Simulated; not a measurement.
# LiCNO: short molecular dynamics

Aim: for LiCNO, follow short trajectories in a supercell.

Method: DFT PBEsol, scalar-relativistic, plane waves, PAW.

## 1. The structure to begin with

The structure is trigonal, space group R3m (No. 160). Conventional cell: a = 3.288 Å, b = 3.288 Å, c = 14.286 Å, α = 90.00°, β = 90.00°, γ = 120.00°. Around Li (site symmetry 3m) lie 3 N at 2.18 Å and 3 O at 2.28 Å. C (site symmetry 3m) is surrounded by 1 N at 1.19 Å and 1 O at 1.23 Å. N (site symmetry 3m) has 1 C at 1.19 Å as nearest neighbours. O (site symmetry 3m) is surrounded by 1 C at 1.23 Å.

As a file:

```
Li C N O
1.0
     1.64399    0.94916    4.76205
    -1.64399    0.94916    4.76205
     0.00000   -1.89831    4.76205
Li C N O
1 1 1 1
Direct
  0.00526 0.00526 0.00526
  0.49746 0.49746 0.49746
  0.41396 0.41396 0.41396
  0.58332 0.58332 0.58332
```

The structure comes from the Materials Project (structure only).

## 2. A first look at the start

The input, input.yaml:

```yaml
crystal:
  lattice:
    - [1.6439881806, 0.9491570186, 4.7620539288]
    - [-1.6439881806, 0.9491570186, 4.7620539288]
    - [0.0, -1.8983140372, 4.7620539288]
  atoms:
    - { symbol: Li, position: [0.005259, 0.005259, 0.005259] }
    - { symbol: C, position: [0.497462, 0.497462, 0.497462] }
    - { symbol: "N", position: [0.41396, 0.41396, 0.41396] }
    - { symbol: O, position: [0.583319, 0.583319, 0.583319] }
basis:
  ecutwfc: 420
kpoints:
  mp_grid: { grid: [6, 6, 6] }
hamiltonian:
  xc: pbesol
scf:
  occupations: { method: gaussian, width: 0.1 }
output:
  forces: true
  stress: true
  eigenvalues: true
```

The run is started by

```console
dft run input.yaml --threads 4 --pin off --max-ram 5120MiB --backend cpu --events-out ev --progress --plain --runs-dir out
```

Log, shortened:

```text
Warning: RAYON_NUM_THREADS=4 ignored (pool sized by the plan → 4); use --threads N
[...]
Pseudopotentials: kind: paw
Pseudopotential: Li, paw, valence charge 3, recommended cutoff 420 eV (normal), Li.paw
Pseudopotential: C, paw, valence charge 4, recommended cutoff 420 eV (normal), C.paw
Pseudopotential: N, paw, valence charge 5, recommended cutoff 420 eV (normal), N.paw
Pseudopotential: O, paw, valence charge 6, recommended cutoff 420 eV (normal), O.paw
Functional definition: PBEsol
[...]
Crystal: 4 atoms, lattice volume = 44.584 Å³
Basis set: ecut = 420 eV, 885 PW (Γ), FFT grids on a1−a3, a2−a3, a3, exchange–correlation on 48×48×72 points (8 copies of the dense FFT grid, shifted against one another)
Bands: 13, of which v1, the nominal top of the filled ones, is band 9 counted from 1 (8 counted from 0)
Symmetry: 6 space group operations
Space group: R3m (ITA 160), of the structure as read, at distance tolerance 3.5e-5 Å
k-points: 32 of 216 (time reversal used)
[...]
SCF iter   1: F=—  HF=-1390.438375 eV  |F-HF|=—  |Δ(HF+E_count)|=         —  Δρ=8.66e-3  dr2=3.07e-2  ethr=1.77e-3  ⟨swp⟩=4.8  Hψ=2283  notcnv=0
[...]
SCF iter   7: F=-1390.430692 eV  HF=-1390.430692 eV  |F-HF|=1.77e-8  |Δ(HF+E_count)|=   2.69e-6  Δρ=7.85e-6  dr2=1.26e-8  ethr=5.56e-10  ⟨swp⟩=6.2  Hψ=1975  notcnv=0
[...]
SCF converged after 7 iterations
Free energy (F): -1390.430692 eV
[...]
E sigma→0 (E₀):  -1390.430692 eV
Fermi energy:    3.957562 eV
[...]
--- Forces (eV/Å), atoms counted from 1 ---
  atom   1  Li     0.00000000     0.00000000     0.07712575
  atom   2  C      0.00000000    -0.00000000     0.32212260
  atom   3  N      0.00000000     0.00000000     0.14310079
  atom   4  O     -0.00000000     0.00000000    -0.54234640
[...]
--- Stress (GPa, compression-positive) ---
       -1.304810       0.000000      -0.000000
        0.000000      -1.304810      -0.000000
        0.000000      -0.000000      -4.025973
  P = ⅓ Tr σ = -2.2119 GPa (-22.119 kbar)
--- Band table (eV; the first three rows and the last of 32) ---
  k-point 0: bands = ["-40.9785", "-19.2806", "-14.5571", "-5.6703", "-2.2344", "-2.2344", "-1.6971", "1.4774", "1.4774", "6.2806", "9.4991", "9.4991", "10.8997"]
[...]
```

Run time: 0.39 s. Hardware: 4 threads of an x86-64 CPU, shared host; peak memory 0.36 GiB.

No relaxation comes first: the listed cell is the starting point.

## 3. The perfect supercell on the trajectory's mesh

The input, input.yaml:

```yaml
crystal:
  lattice:
    - [0.0, 3.7966280744, 4.7620539288]
    - [-3.2879763612, -1.8983140372, 4.7620539288]
    - [3.2879763612, -1.8983140372, 4.7620539288]
  atoms:
    - { symbol: Li, position: [0.005259, 0.005259, 0.005259] }
    - { symbol: Li, position: [0.005259, 0.505259, 0.505259] }
    - { symbol: Li, position: [0.505259, 0.505259, 0.005259] }
    - { symbol: Li, position: [0.505259, 0.005259, 0.505259] }
    - { symbol: C, position: [0.497462, 0.497462, 0.497462] }
    - { symbol: C, position: [0.497462, 0.997462, 0.997462] }
    - { symbol: C, position: [0.997462, 0.997462, 0.497462] }
    - { symbol: C, position: [0.997462, 0.497462, 0.997462] }
    - { symbol: "N", position: [0.41396, 0.41396, 0.41396] }
    - { symbol: "N", position: [0.41396, 0.91396, 0.91396] }
    - { symbol: "N", position: [0.91396, 0.91396, 0.41396] }
    - { symbol: "N", position: [0.91396, 0.41396, 0.91396] }
    - { symbol: O, position: [0.583319, 0.583319, 0.583319] }
    - { symbol: O, position: [0.583319, 0.083319, 0.083319] }
    - { symbol: O, position: [0.083319, 0.083319, 0.583319] }
    - { symbol: O, position: [0.083319, 0.583319, 0.083319] }
  symmetry: { detect: false }
basis:
  ecutwfc: 420
kpoints:
  mp_grid: { grid: [3, 3, 3], shift: [0.0, 0.0, 0.0] }
hamiltonian:
  xc: pbesol
scf:
  occupations: { method: gaussian, width: 0.1 }
output:
  forces: true
  stress: true
  eigenvalues: true
```

The run is started by

```console
dft run input.yaml --threads 4 --pin off --max-ram 5120MiB --backend cpu --events-out ev --progress --plain --runs-dir out
```

Log, shortened:

```text
Warning: RAYON_NUM_THREADS=4 ignored (pool sized by the plan → 4); use --threads N
[...]
Pseudopotentials: kind: paw
Pseudopotential: Li, paw, valence charge 3, recommended cutoff 420 eV (normal), Li.paw
Pseudopotential: C, paw, valence charge 4, recommended cutoff 420 eV (normal), C.paw
Pseudopotential: N, paw, valence charge 5, recommended cutoff 420 eV (normal), N.paw
Pseudopotential: O, paw, valence charge 6, recommended cutoff 420 eV (normal), O.paw
Functional definition: PBEsol
[...]
Crystal: 16 atoms, lattice volume = 178.337 Å³
Basis set: ecut = 420 eV, 3453 PW (Γ), exchange–correlation on 90×90×90 points (8 copies of the dense FFT grid, shifted against one another)
Bands: 52, of which v1, the nominal top of the filled ones, is band 36 counted from 1 (35 counted from 0)
Symmetry: 1 space group operations
k-points: 14 of 27 (time reversal used)
[...]
SCF iter   8: F=-5561.723288 eV  HF=-5561.723288 eV  |F-HF|=1.61e-8  |Δ(HF+E_count)|=   2.48e-7  Δρ=5.17e-6  dr2=3.93e-8  ethr=1.39e-10  ⟨swp⟩=8.5  Hψ=2554  notcnv=0
[...]
SCF converged after 8 iterations
Free energy (F): -5561.723288 eV
[...]
E sigma→0 (E₀):  -5561.723288 eV
Fermi energy:    3.938742 eV
[...]
--- Forces (eV/Å), atoms counted from 1 ---
  atom   1  Li     0.00001175    -0.00001131     0.07712603
  atom   2  Li    -0.00001174     0.00000721     0.07713521
  atom   3  Li     0.00001604    -0.00000467     0.07712650
  atom   4  Li    -0.00001604     0.00000886     0.07713300
  atom   5  C     -0.00000018     0.00000016     0.32206883
  atom   6  C      0.00000016    -0.00000018     0.32201615
  atom   7  C     -0.00000035     0.00000012     0.32198353
  atom   8  C      0.00000035    -0.00000009     0.32201289
[...]
--- Stress (GPa, compression-positive) ---
       -1.305101      -0.000000       0.000000
       -0.000000      -1.305102      -0.000001
        0.000000      -0.000000      -4.026742
  P = ⅓ Tr σ = -2.2123 GPa (-22.123 kbar)
--- Band table (eV; the first three rows and the last of 14) ---
[...]
```

It took 1.6 s on 4 threads of an x86-64 CPU, shared host; peak memory 0.57 GiB.

## 4. Molecular dynamics, 200 K

74 steps of 3 fs with no thermostat (constant energy), velocities drawn for 200 K, at 1.00 times the reference volume.

Changes to input.yaml since step 3:

```diff
@@ -22,3 +22,2 @@
     - { symbol: O, position: [0.083319, 0.583319, 0.083319] }
-  symmetry: { detect: false }
 basis:
@@ -30,3 +29,5 @@
 scf:
-  occupations: { method: gaussian, width: 0.1 }
+  occupations: { method: fermi_dirac, width: 0.02 }
+  lower_state_search: "off"
+  convergence: { dr2_threshold: 1.0e-07 }
 output:
@@ -34,2 +35,8 @@
   stress: true
-  eigenvalues: true
+md:
+  timestep: 3.0
+  n_steps: 74
+  ensemble: nve
+  temperature: 200.0
+  initial_velocities: maxwell_boltzmann
+  seed: 83708
```

The run is started by

```console
dft run input.yaml --threads 4 --pin off --max-ram 5120MiB --backend cpu --events-out ev --progress --plain --runs-dir out
```

Log, shortened:

```text
Warning: md: disabling space-group detection — thermal motion breaks the input geometry's symmetry, so no spatial operation reduces the k-mesh or symmetrises the density; time reversal is kept, so that k and −k are solved as one point where they differ and the mesh holds both, and exact [...]
Warning: output.stress: scf.convergence.dr2_threshold = 1e-7 eV (the SCF's general default) is looser than the 1.6e-9 eV advised for a printed stress (1e-10 eV for each atom of the cell: 16). What an SCF threshold leaves in a stress goes as its square root, and in the free energy as the [...]
Warning: RAYON_NUM_THREADS=4 ignored (pool sized by the plan → 4); use --threads N
[...]
Pseudopotentials: kind: paw
Pseudopotential: Li, paw, valence charge 3, recommended cutoff 420 eV (normal), Li.paw
Pseudopotential: C, paw, valence charge 4, recommended cutoff 420 eV (normal), C.paw
Pseudopotential: N, paw, valence charge 5, recommended cutoff 420 eV (normal), N.paw
Pseudopotential: O, paw, valence charge 6, recommended cutoff 420 eV (normal), O.paw
Functional definition: PBEsol
[...]
Crystal: 16 atoms, lattice volume = 178.337 Å³
[...]
Bands: 52, of which v1, the nominal top of the filled ones, is band 36 counted from 1 (35 counted from 0)
Symmetry: 1 space group operations
k-points: 14 of 27 (time reversal used)
[...]
SCF iter   1: F=—  HF=-5561.755174 eV  |F-HF|=—  |Δ(HF+E_count)|=         —  Δρ=8.59e-3  dr2=1.21e-1  ethr=1.77e-3  ⟨swp⟩=6.2  Hψ=3010  notcnv=0  defer=44
[...]
md step     0: t =     0.00 fs  T =   200.0 K  F+E_penalty+E_count = -5561.72328786 eV  E_kin = 0.387780 eV  conserved = -5561.33550786 eV  P_inst = -1.9646 GPa  (8 SCF iters)
[...]
md step     3: t =     9.00 fs  T =   139.0 K  F+E_penalty+E_count = -5561.58643482 eV  E_kin = 0.269597 eV  conserved = -5561.31683830 eV  P_inst = 1.5133 GPa  (8 SCF iters)
[...]
md step     6: t =    18.00 fs  T =   105.1 K  F+E_penalty+E_count = -5561.51555429 eV  E_kin = 0.203832 eV  conserved = -5561.31172246 eV  P_inst = -2.5592 GPa  (7 SCF iters)
[...]
md step     9: t =    27.00 fs  T =   127.3 K  F+E_penalty+E_count = -5561.57690406 eV  E_kin = 0.246785 eV  conserved = -5561.33011938 eV  P_inst = 0.0702 GPa  (8 SCF iters)
md step    10: t =    30.00 fs  T =    94.4 K  F+E_penalty+E_count = -5561.50461523 eV  E_kin = 0.183082 eV  conserved = -5561.32153297 eV  P_inst = 1.4894 GPa  (9 SCF iters)
md step    11: t =    33.00 fs  T =    64.6 K  F+E_penalty+E_count = -5561.43940457 eV  E_kin = 0.125160 eV  conserved = -5561.31424491 eV  P_inst = 2.1235 GPa  (7 SCF iters)
```

## 5. The log goes on: dynamics (nve) at 200 K, volume x 1.0

Output, continued, shortened:

```text
md step    12: t =    36.00 fs  T =    69.4 K  F+E_penalty+E_count = -5561.46279919 eV  E_kin = 0.134523 eV  conserved = -5561.32827625 eV  P_inst = 1.6298 GPa  (8 SCF iters)
[...]
md step    27: t =    81.00 fs  T =   104.0 K  F+E_penalty+E_count = -5561.51214849 eV  E_kin = 0.201563 eV  conserved = -5561.31058586 eV  P_inst = 0.7868 GPa  (7 SCF iters)
[...]
md step    42: t =   126.00 fs  T =   127.4 K  F+E_penalty+E_count = -5561.57738976 eV  E_kin = 0.246969 eV  conserved = -5561.33042057 eV  P_inst = -0.6287 GPa  (7 SCF iters)
[...]
md step    57: t =   171.00 fs  T =    59.5 K  F+E_penalty+E_count = -5561.43089358 eV  E_kin = 0.115325 eV  conserved = -5561.31556877 eV  P_inst = -1.3079 GPa  (7 SCF iters)
[...]
Free energy (F): -5561.517376 eV
[...]
E sigma→0 (E₀):  -5561.517376 eV
Fermi energy:    3.884459 eV
[...]
--- Forces (eV/Å), atoms counted from 1 ---
  atom   1  Li     0.06323682     0.07796334     0.02198901
  atom   2  Li    -0.03331827    -0.12109749     0.11264521
  atom   3  Li    -0.07420562     0.01436425    -0.03823505
  atom   4  Li     0.18192960    -0.22309670     0.13521903
  atom   5  C     -0.82516487    -0.48787992    -2.22385043
  atom   6  C      1.06933767    -0.42613863     0.56780903
  atom   7  C      0.09313622     0.56947270    -1.06098821
  atom   8  C     -0.12990231     0.30110248     2.49021646
[...]
--- Stress (GPa, compression-positive) ---
       -1.237907      -0.013979      -0.024984
       -0.013980      -0.793590       0.026119
       -0.024985       0.026120      -2.559296
  P = ⅓ Tr σ = -1.5303 GPa (-15.303 kbar)
--- MD trajectory: 74 steps, t = 0.0 → 222.0 fs ---
  final state: T = 105.2 K   F+E_penalty+E_count = -5561.51737596 eV   E_kin = 0.203914 eV
  conserved energy: peak-to-peak 2.561e-2 eV (1.601e-3 eV/atom) over 222.0 fs
```

It took 95 s on 4 threads of an x86-64 CPU, shared host; peak memory 0.66 GiB.

## 6. Traces and frames

Every 4 steps (energy changes from step 0; pressure with its kinetic part):

```csv
time (fs),T (K),potential (meV/atom),conserved (meV/atom),pressure (GPa)
0.0,200,0.0,0.00,-2.0
12.0,142,7.8,0.74,0.5
24.0,118,11.1,1.16,-1.5
36.0,69,16.3,0.45,1.6
48.0,96,13.3,0.69,-2.1
60.0,80,16.1,1.60,1.1
72.0,88,14.5,0.96,-2.5
84.0,104,12.0,0.35,0.8
96.0,88,14.9,1.35,-2.0
108.0,126,10.4,1.34,1.0
120.0,93,13.6,0.59,-1.4
132.0,126,9.8,0.79,0.8
144.0,60,18.5,1.55,-1.2
156.0,117,10.6,0.55,0.5
168.0,70,16.3,0.57,-1.4
180.0,108,12.5,1.30,0.4
192.0,95,13.9,1.17,-1.8
204.0,146,6.9,0.36,0.1
216.0,122,10.6,1.08,-1.9
```

Positions and forces at chosen times:

```xyz
16
Lattice="0.000 3.797 4.762 -3.288 -1.898 4.762 3.288 -1.898 4.762" Properties=species:S:1:pos:R:3:forces:R:3 pbc="T T T" time_fs=147.0 T_K=77
Li    0.127    0.045    0.154   -0.143    0.022   -0.067
Li    0.018   -1.906    5.041    0.059    0.148   -0.287
Li   -1.631    1.057    4.833    0.012   -0.099    0.036
Li    1.678    0.947    4.926    0.066    0.072   -0.022
C    -0.110    0.033    7.093    0.619   -0.006    0.937
C     0.030   -1.991   11.820   -1.128    0.459    0.255
C    -1.527    0.871   11.871   -0.293   -0.656    0.439
C     1.619    1.121   11.892    0.201   -0.635   -0.688
N     0.055    0.081    5.911   -0.262   -0.047    0.142
N     0.084   -1.877   10.628    0.371   -0.090    0.523
N    -1.562    0.970   10.689   -0.114    0.372   -0.870
N     1.660    1.066   10.688    0.056    0.043    1.099
O    -0.176   -0.020    8.321   -0.290    0.019   -1.027
O    -0.189    1.756    3.498    0.819   -0.091   -0.587
O     1.757   -1.234    3.535    0.057    0.440    0.458
O    -1.691   -0.800    3.585   -0.031    0.049   -0.339
16
Lattice="0.000 3.797 4.762 -3.288 -1.898 4.762 3.288 -1.898 4.762" Properties=species:S:1:pos:R:3:forces:R:3 pbc="T T T" time_fs=222.0 T_K=105
Li   -0.049    0.021    0.113    0.063    0.078    0.022
Li   -0.013   -1.814    4.810   -0.033   -0.121    0.113
Li   -1.602    0.912    4.953   -0.074    0.014   -0.038
Li    1.523    1.115    4.785    0.182   -0.223    0.135
C     0.068    0.047    7.116   -0.825   -0.488   -2.224
C    -0.076   -1.898   11.872    1.069   -0.426    0.568
C    -1.648    0.905   11.803    0.093    0.569   -1.061
C     1.664    0.904   11.924   -0.130    0.301    2.490
N     0.028   -0.036    5.906    0.363    0.332    1.571
N    -0.046   -1.845   10.683   -0.386    0.136   -0.029
N    -1.673    0.978   10.608   -0.042   -0.178    0.473
N     1.684    0.934   10.745    0.004   -0.096   -1.094
O    -0.021    0.075    8.318    0.408    0.178    0.589
O     0.053    1.788    3.568   -0.707    0.315   -0.673
O     1.682   -0.979    3.484   -0.037   -0.328    0.774
O    -1.653   -0.980    3.644    0.052   -0.065   -1.616
```

Pair distribution functions g(r) over the second half, up to half the cell's height:

| r (Å) | C-N | C-O | Li-N | Li-O |
| --- | --- | --- | --- | --- |
| 1.05 | 0.0 | 0.0 | 0.0 | 0.0 |
| 1.15 | 19.8 | 1.8 | 0.0 | 0.0 |
| 1.25 | 6.0 | 21.2 | 0.0 | 0.0 |
| 1.35 | 0.0 | 0.0 | 0.0 | 0.0 |
| 1.45 | 0.0 | 0.0 | 0.0 | 0.0 |
| 1.55 | 0.0 | 0.0 | 0.0 | 0.0 |
| 1.65 | 0.0 | 0.0 | 0.0 | 0.0 |
| 1.75 | 0.0 | 0.0 | 0.0 | 0.0 |
| 1.85 | 0.0 | 0.0 | 0.0 | 0.0 |
| 1.95 | 0.0 | 0.0 | 0.5 | 0.0 |
| 2.05 | 0.0 | 0.0 | 5.3 | 0.4 |
| 2.15 | 0.0 | 0.0 | 9.6 | 3.5 |
| 2.25 | 0.0 | 0.0 | 6.8 | 7.2 |
| 2.35 | 0.0 | 0.0 | 0.6 | 3.0 |
| 2.45 | 0.0 | 0.0 | 0.0 | 3.1 |
| 2.55 | 0.0 | 0.0 | 0.0 | 2.1 |

## 7. The last frame on a finer mesh

The input, input.yaml:

```yaml
crystal:
  lattice:
    - [0.0, 3.7966280744, 4.7620539288]
    - [-3.2879763612, -1.8983140372, 4.7620539288]
    - [3.2879763612, -1.8983140372, 4.7620539288]
  atoms:
    - { symbol: Li, position: [0.0114915694, 0.0134952251, 0.9986593838] }
    - { symbol: Li, position: [0.0181176156, 0.4979859593, 0.4940443762] }
    - { symbol: Li, position: [0.5069072705, 0.5102529812, 0.0229061253] }
    - { symbol: Li, position: [0.5308017055, 0.005419383, 0.4687010724] }
    - { symbol: C, position: [0.5063217097, 0.4835525727, 0.5043699436] }
    - { symbol: C, position: [0.497689805, 0.0092171522, 0.986109096] }
    - { symbol: C, position: [0.9851035613, 0.997315249, 0.4961189951] }
    - { symbol: C, position: [0.9933891181, 0.5022811252, 0.0083380023] }
    - { symbol: "N", position: [0.4070264371, 0.4122966808, 0.4209348492] }
    - { symbol: "N", position: [0.4237084398, 0.9167407591, 0.9028336344] }
    - { symbol: "N", position: [0.9142939618, 0.9110413829, 0.4021907549] }
    - { symbol: "N", position: [0.9160972496, 0.4141337666, 0.9262417864] }
    - { symbol: O, position: [0.5953481467, 0.5788341661, 0.5724759391] }
    - { symbol: O, position: [0.5636662191, 0.0847098022, 0.1007885978] }
    - { symbol: O, position: [0.0720324761, 0.0741189361, 0.5855555749] }
    - { symbol: O, position: [0.0830383345, 0.5924938046, 0.0897525009] }
basis:
  ecutwfc: 420
kpoints:
  mp_grid: { grid: [6, 6, 6] }
hamiltonian:
  xc: pbesol
scf:
  occupations: { method: fermi_dirac, width: 0.02 }
output:
  forces: true
  stress: true
  eigenvalues: true
  populations: true
```

The run is started by

```console
dft run input.yaml --threads 4 --pin off --max-ram 5120MiB --backend cpu --events-out ev --progress --plain --runs-dir out
```

Log, shortened:

```text
Warning: RAYON_NUM_THREADS=4 ignored (pool sized by the plan → 4); use --threads N
[...]
Pseudopotentials: kind: paw
Pseudopotential: Li, paw, valence charge 3, recommended cutoff 420 eV (normal), Li.paw
Pseudopotential: C, paw, valence charge 4, recommended cutoff 420 eV (normal), C.paw
Pseudopotential: N, paw, valence charge 5, recommended cutoff 420 eV (normal), N.paw
Pseudopotential: O, paw, valence charge 6, recommended cutoff 420 eV (normal), O.paw
Functional definition: PBEsol
[...]
Crystal: 16 atoms, lattice volume = 178.337 Å³
Basis set: ecut = 420 eV, 3453 PW (Γ), exchange–correlation on 90×90×90 points (8 copies of the dense FFT grid, shifted against one another)
Bands: 52, of which v1, the nominal top of the filled ones, is band 36 counted from 1 (35 counted from 0)
Symmetry: 1 space group operations
Space group: P1 (ITA 1), of the structure as read, at distance tolerance 5.6e-5 Å
[...]
  atom   4  Li     0.18190181    -0.22309923     0.13510383
  atom   5  C     -0.82528240    -0.48788908    -2.22373847
  atom   6  C      1.06944878    -0.42615661     0.56785877
  atom   7  C      0.09313327     0.56953101    -1.06090479
  atom   8  C     -0.12986357     0.30116310     2.49022254
[...]
--- Stress (GPa, compression-positive) ---
       -1.232401      -0.013651      -0.024976
       -0.013652      -0.788569       0.026076
       -0.024976       0.026076      -2.558958
  P = ⅓ Tr σ = -1.5266 GPa (-15.266 kbar)
--- Band table (eV; the first three rows and the last of 112) ---
[...]
--- Löwdin populations: 16 sites ---
  site symbol       q [e]
     0     Li      2.2514
     1     Li      2.2515
     2     Li      2.2484
     3     Li      2.2524
     4      C      3.5690
     5      C      3.5825
     6      C      3.5664
     7      C      3.5807
     8      N      5.5881
     9      N      5.5242
    10      N      5.5769
    11      N      5.5224
    12      O      6.4171
    13      O      6.4693
    14      O      6.4300
    15      O      6.4709
  spilling = 0.009708 (of n_electrons = 72.000000)
```

Wall time 16 s (4 threads of an x86-64 CPU, shared host); peak memory 1.1 GiB.

By site:

```csv
atom,Löwdin electrons
Li1,2.25
Li2,2.25
Li3,2.25
Li4,2.25
C5,3.57
C6,3.58
C7,3.57
C8,3.58
N9,5.59
N10,5.52
N11,5.58
N12,5.52
O13,6.42
O14,6.47
O15,6.43
O16,6.47
```

The Löwdin counts miss 0.70 of the 72 electrons, which the atomic orbitals do not span, so they are no charges.

Against the trajectory's mesh the free energy moves by +0.0 meV/atom and the forces by up to 0.000 eV/Å.

## 8. Summary of results

| quantity | value |
| --- | --- |
| mean temperature, second half (200 K run) | 105 K, spread 23 K |
| mean pressure, second half (200 K run) | -0.6 GPa |
| mean potential energy above the perfect cell (200 K run) | 12 meV/atom |
| mean square move, first to last frame (200 K run) | C 0.01, Li 0.02, N 0.01, O 0.01 Å² |
| largest change of the conserved energy (200 K run) | 1.60 meV/atom |

What this shows: Over the second half of the 200 K run the temperature averages 105 K, with a standard deviation of 23 K; without a thermostat part of the starting kinetic energy has gone into potential energy. Among the stored frames no atom gets farther than 0.3 Å from its first place (drift of the whole removed), against a shortest distance of 1.19 Å, so within this short run the atoms stay near their sites. The time step is on the long side for these atoms. A harmonic crystal at 105 K would hold 13 meV/atom of potential energy; the run holds 12.
